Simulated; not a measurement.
# ZnSe: a normal mode against strain, part 2 of 2

How does the energy of ZnSe (F-43m, No. 216; 2 atoms in the cell) change over two coordinates at once? A grid of runs gives the map.

DFT PBE, scalar-relativistic, plane waves, PAW. The steps go on from the part before.

## (7) The run at (−0.034 Å, 0.83 %)

Input file input.yaml:

```yaml
crystal:
  lattice:
    - [0.0, 2.8896195256, 2.8896195256]
    - [2.8896195256, 0.0, 2.8896195256]
    - [2.8896195256, 2.8896195256, 0.0]
  atoms:
    - { symbol: Zn, position: [0.0059319574, -0.0059319574, -0.0059319574] }
    - { symbol: Se, position: [0.7450889393, 0.7549110607, 0.7549110607] }
basis:
  ecutwfc: 520.0
kpoints:
  mp_grid: { grid: [8, 8, 8] }
hamiltonian:
  xc: pbe
  pseudopotentials: { kind: paw, paw: { folder: soft_1 } }
scf:
  occupations: { method: gaussian, width: 0.05 }
output:
  forces: true
  stress: true
  eigenvalues: true
```

The run is started by

```bash
dft run input.yaml --threads 1 --pin off --max-ram 2048MiB --backend cpu --events-out ev --progress --plain --runs-dir out
```

Standard output, cut to the lines that bear on the results:

```text
[...]
SCF converged after 8 iterations
Free energy (F): -8789.538263 eV
[...]
E sigma→0 (E₀):  -8789.538263 eV
Fermi energy:    6.339308 eV
[...]
--- Forces (eV/Å), atoms counted from 1 ---
  atom   1  Zn     0.28604217     0.00000000    -0.00000000
  atom   2  Se    -0.28605496    -0.00000000     0.00000000
[...]
--- Stress (GPa, compression-positive) ---
       -1.259457       0.000000      -0.000000
       -0.000000      -1.190255       0.797578
       -0.000000       0.797578      -1.190255
  P = ⅓ Tr σ = -1.2133 GPa (-12.133 kbar)
--- Band table (eV; the first three rows and the last of 95) ---
  k-point 0: bands = ["-40.9735", "-40.9727", "-40.9649", "-40.9628", "-40.9604", "-7.1345", "-0.6088", "-0.5791", "-0.5502", "-0.2606", "-0.2600", "5.6999", "5.7812", "5.8413", "6.8373", "11.5593", "11.5958", "11.6578"]
[...]
```

Run time: 13 s. Hardware: 1 thread of Intel Xeon Platinum 8259CL at 2.50GHz (Skylake/Cascade Lake), shared host; peak memory 0.48 GiB.

On the map this point reads 14 meV.

## (8) Point (0.000 Å, −1.67 %)

Input file input.yaml:

```yaml
crystal:
  lattice:
    - [0.0, 2.8179736978, 2.8179736978]
    - [2.8179736978, 0.0, 2.8179736978]
    - [2.8179736978, 2.8179736978, 0.0]
  atoms:
    - { symbol: Zn, position: [0.0, 0.0, 0.0] }
    - { symbol: Se, position: [0.75, 0.75, 0.75] }
basis:
  ecutwfc: 520.0
kpoints:
  mp_grid: { grid: [8, 8, 8] }
hamiltonian:
  xc: pbe
  pseudopotentials: { kind: paw, paw: { folder: soft_1 } }
scf:
  occupations: { method: gaussian, width: 0.05 }
output:
  forces: true
  stress: true
  eigenvalues: true
```

The run is started by

```bash
dft run input.yaml --threads 1 --pin off --max-ram 2048MiB --backend cpu --events-out ev --progress --plain --runs-dir out
```

Standard output, cut to the lines that bear on the results:

```text
[...]
SCF converged after 8 iterations
Free energy (F): -8789.529278 eV
[...]
E sigma→0 (E₀):  -8789.529278 eV
Fermi energy:    7.445855 eV
[...]
--- Forces (eV/Å), atoms counted from 1 ---
  atom   1  Zn    -0.00000000     0.00000000    -0.00000000
  atom   2  Se     0.00000000    -0.00000000     0.00000000
[...]
--- Stress (GPa, compression-positive) ---
        3.257090       0.000000      -0.000000
        0.000000       3.257090       0.000000
       -0.000000       0.000000       3.257090
  P = ⅓ Tr σ = 3.2571 GPa (32.571 kbar)
--- Band table (eV; the first three rows and the last of 29) ---
  k-point 0: bands = ["-40.1287", "-40.1287", "-40.1287", "-40.1242", "-40.1242", "-6.6097", "0.1635", "0.1635", "0.1635", "0.5495", "0.5495", "6.7681", "6.7681", "6.7681", "8.1216", "12.5719", "12.5719", "12.5719"]
[...]
```

It took 3.5 s on 1 thread of Intel Xeon Platinum 8259CL at 2.50GHz (Skylake/Cascade Lake), shared host; peak memory 0.41 GiB.

Energy on the map's scale: 23 meV.

## (9) The run at (−0.034 Å, 0.00 %)

Input file input.yaml:

```yaml
crystal:
  lattice:
    - [0.0, 2.8658331108, 2.8658331108]
    - [2.8658331108, 0.0, 2.8658331108]
    - [2.8658331108, 2.8658331108, 0.0]
  atoms:
    - { symbol: Zn, position: [0.0059319574, -0.0059319574, -0.0059319574] }
    - { symbol: Se, position: [0.7450889393, 0.7549110607, 0.7549110607] }
basis:
  ecutwfc: 520.0
kpoints:
  mp_grid: { grid: [8, 8, 8] }
hamiltonian:
  xc: pbe
  pseudopotentials: { kind: paw, paw: { folder: soft_1 } }
scf:
  occupations: { method: gaussian, width: 0.05 }
output:
  forces: true
  stress: true
  eigenvalues: true
  write_density: true
  write_potential: true
  elf: true
  volumetric_format: npy
```

The run is started by

```bash
dft run input.yaml --threads 1 --pin off --max-ram 2048MiB --backend cpu --events-out ev --progress --plain --runs-dir out
```

Standard output, cut to the lines that bear on the results:

```text
[...]
SCF converged after 8 iterations
Free energy (F): -8789.542388 eV
[...]
E sigma→0 (E₀):  -8789.542388 eV
Fermi energy:    6.703311 eV
[...]
--- Forces (eV/Å), atoms counted from 1 ---
  atom   1  Zn     0.30991489     0.00000000    -0.00000000
  atom   2  Se    -0.30992481    -0.00000000    -0.00000000
[...]
--- Stress (GPa, compression-positive) ---
        0.071349       0.000000      -0.000000
        0.000000       0.153870       0.974435
       -0.000000       0.974435       0.153870
  P = ⅓ Tr σ = 0.1264 GPa (1.264 kbar)
--- Band table (eV; the first three rows and the last of 95) ---
  k-point 0: bands = ["-40.7033", "-40.7024", "-40.6944", "-40.6927", "-40.6901", "-6.9656", "-0.3713", "-0.3398", "-0.3087", "0.0000", "0.0008", "6.0171", "6.0982", "6.1573", "7.2494", "11.8727", "11.9092", "11.9711"]
[...]
```

Wall time 14 s (1 thread of Intel Xeon Platinum 8259CL at 2.50GHz (Skylake/Cascade Lake), shared host); peak memory 0.47 GiB.

The maps below are laid out on this run's own conventional cell (a, b, c = 4.053, 4.053, 5.732 Å).

Density in a lattice plane of the grid's cell (edges 4.05 and 5.73 Å, at 0.000 of the third edge), which holds Zn and Se.

Ten even steps from '0' (0.01 e/Å³) to '9' (55.07 e/Å³):
```
4200000000000002
0000000000000000
0000000000000000
0000000252000000
0000001595100000
0000000232000000
0000000000000000
0000000000000000
0000000000000000
0000000000000000
0000000000000000
0000000000000000
0000000000000000
0000000000000000
0000000000000000
0000000000000000
0000000000000000
0000000000000000
3100000000000001
8400000000000004
```
Columns run along the first of these edges and rows up along the second, over one cell in 16 and 20 even steps from the bottom left corner. Atoms in the plane (fractional): Zn at (0.00, 0.99), Se at (0.50, 0.75).

ELF in the same plane.

Values, 12 rows by 8 columns:
```
0.02 0.10 0.35 0.77 0.76 0.77 0.35 0.09
0.16 0.22 0.76 0.74 0.43 0.74 0.76 0.22
0.15 0.39 0.77 0.52 0.07 0.52 0.77 0.39
0.05 0.29 0.69 0.70 0.53 0.70 0.69 0.29
0.02 0.11 0.49 0.72 0.77 0.72 0.49 0.11
0.01 0.02 0.13 0.40 0.53 0.40 0.13 0.02
0.02 0.01 0.02 0.07 0.11 0.07 0.02 0.01
0.05 0.04 0.02 0.01 0.01 0.01 0.02 0.04
0.14 0.11 0.06 0.02 0.01 0.02 0.06 0.11
0.16 0.16 0.13 0.04 0.02 0.04 0.13 0.16
0.03 0.12 0.17 0.14 0.13 0.14 0.17 0.12
0.00 0.03 0.18 0.45 0.57 0.45 0.18 0.03
```
Columns run along the first of these edges and rows up along the second, over one cell in 8 and 12 even steps from the bottom left corner. Atoms in the plane (fractional): Zn at (0.00, 0.99), Se at (0.50, 0.75).

Both are smooth fields of the valence electrons: close to the nuclei they are not physical.

The highest ELF values outside the cores: 0.83 on the Se–Zn line, 1.0 Å from Se.

That is 10 meV from the zero.

## (10) The run at (0.000 Å, 1.67 %)

Input file input.yaml:

```yaml
crystal:
  lattice:
    - [0.0, 2.9136925238, 2.9136925238]
    - [2.9136925238, 0.0, 2.9136925238]
    - [2.9136925238, 2.9136925238, 0.0]
  atoms:
    - { symbol: Zn, position: [0.0, 0.0, 0.0] }
    - { symbol: Se, position: [0.75, 0.75, 0.75] }
basis:
  ecutwfc: 520.0
kpoints:
  mp_grid: { grid: [8, 8, 8] }
hamiltonian:
  xc: pbe
  pseudopotentials: { kind: paw, paw: { folder: soft_1 } }
scf:
  occupations: { method: gaussian, width: 0.05 }
output:
  forces: true
  stress: true
  eigenvalues: true
```

The run is started by

```bash
dft run input.yaml --threads 1 --pin off --max-ram 2048MiB --backend cpu --events-out ev --progress --plain --runs-dir out
```

Standard output, cut to the lines that bear on the results:

```text
[...]
SCF converged after 9 iterations
Free energy (F): -8789.532732 eV
[...]
E sigma→0 (E₀):  -8789.532732 eV
Fermi energy:    5.951654 eV
[...]
--- Forces (eV/Å), atoms counted from 1 ---
  atom   1  Zn    -0.00000000     0.00000000    -0.00000000
  atom   2  Se     0.00000000     0.00000000    -0.00000000
[...]
--- Stress (GPa, compression-positive) ---
       -2.492037       0.000000      -0.000000
        0.000000      -2.492037       0.000000
       -0.000000       0.000000      -2.492037
  P = ⅓ Tr σ = -2.4920 GPa (-24.920 kbar)
--- Band table (eV; the first three rows and the last of 29) ---
  k-point 0: bands = ["-41.2336", "-41.2336", "-41.2336", "-41.2307", "-41.2307", "-7.2984", "-0.8114", "-0.8114", "-0.8114", "-0.5129", "-0.5129", "5.4682", "5.4682", "5.4682", "6.4322", "11.2911", "11.2911", "11.2911"]
[...]
```

Run time: 4.1 s. Hardware: 1 thread of Intel Xeon Platinum 8259CL at 2.50GHz (Skylake/Cascade Lake), shared host; peak memory 0.39 GiB.

On the map this point reads 19 meV.

## (11) All points together

42 points were computed, 35 more follow by symmetry. Energies in meV, from the relaxed high-symmetry cell:

| equal normal strain along x, y and z (%) ↓, amplitude of mode 4 (195 cm⁻¹), largest displacement in the unstrained cell (Å) → | −0.085 | −0.068 | −0.051 | −0.034 | −0.017 | 0.000 | 0.017 | 0.034 | 0.051 | 0.068 | 0.085 |
| --- | --- | --- | --- | --- | --- | --- | --- | --- | --- | --- | --- |
| 2.50 | 90 | 73 | 60 | 50 | 44 | 42 | 44 | 50 | 60 | 73 | 90 |
| 1.67 | 71 | 53 | 38 | 28 | 21 | 19 | 21 | 28 | 38 | 53 | 71 |
| 0.83 | 61 | 41 | 25 | 14 | 7 | 5 | 7 | 14 | 25 | 41 | 61 |
| 0.00 | 60 | 38 | 22 | 10 | 2 | 0 | 2 | 10 | 22 | 38 | 60 |
| −0.83 | 70 | 47 | 29 | 16 | 8 | 6 | 8 | 16 | 29 | 47 | 70 |
| −1.67 | 92 | 67 | 48 | 34 | 26 | 23 | 26 | 34 | 48 | 67 | 92 |
| −2.50 | 126 | 99 | 79 | 64 | 55 | 52 | 55 | 64 | 79 | 99 | 126 |

On the same grid, band gap on the k-mesh (eV):

```csv
"equal normal strain along x, y and z (%) ↓, amplitude of mode 4 (195 cm⁻¹), largest displacement in the unstrained cell (Å) →",−0.085,−0.068,−0.051,−0.034,−0.017,0.000,0.017,0.034,0.051,0.068,0.085
2.50,0.75,0.77,0.79,0.81,0.84,0.87,0.84,0.81,0.79,0.77,0.75
1.67,0.84,0.86,0.88,0.90,0.93,0.96,0.93,0.90,0.88,0.86,0.84
0.83,0.94,0.95,0.97,1.00,1.02,1.06,1.02,1.00,0.97,0.95,0.94
0.00,1.03,1.05,1.07,1.09,1.12,1.15,1.12,1.09,1.07,1.05,1.03
−0.83,1.14,1.15,1.17,1.19,1.22,1.25,1.22,1.19,1.17,1.15,1.14
−1.67,1.24,1.25,1.27,1.29,1.32,1.35,1.32,1.29,1.27,1.25,1.24
−2.50,1.35,1.36,1.38,1.40,1.43,1.46,1.43,1.40,1.38,1.36,1.35
```

## (12) Outcome

This closing draws on all 2 parts.

| quantity | value |
| --- | --- |
| lowest point | (0.000 Å, 0.00 %), 0 meV |
| highest computed point | (−0.085 Å, −2.50 %), 126 meV above the lowest |
| band gap on the k-mesh (eV) | 0.75 at (−0.085 Å, 2.50 %) to 1.46 at (0.000 Å, −2.50 %); 1.15 at the lowest point |
| time for all points | 7.2 min on 1 thread, shared host |

**Reading.** The lowest computed point is at (0.000 Å, 0.00 %), which is the relaxed high-symmetry cell itself. The grid shows no other well, apart from its symmetry copies. The highest computed point, (−0.085 Å, −2.50 %), lies 126 meV above the lowest. Round the minimum the two coordinates are nearly uncoupled. With the other coordinates free, the energies away from the reference would be the same or lower.

These are semilocal Kohn-Sham gaps, which aren't the measured quantity. Such gaps usually fall short of the measured ones.
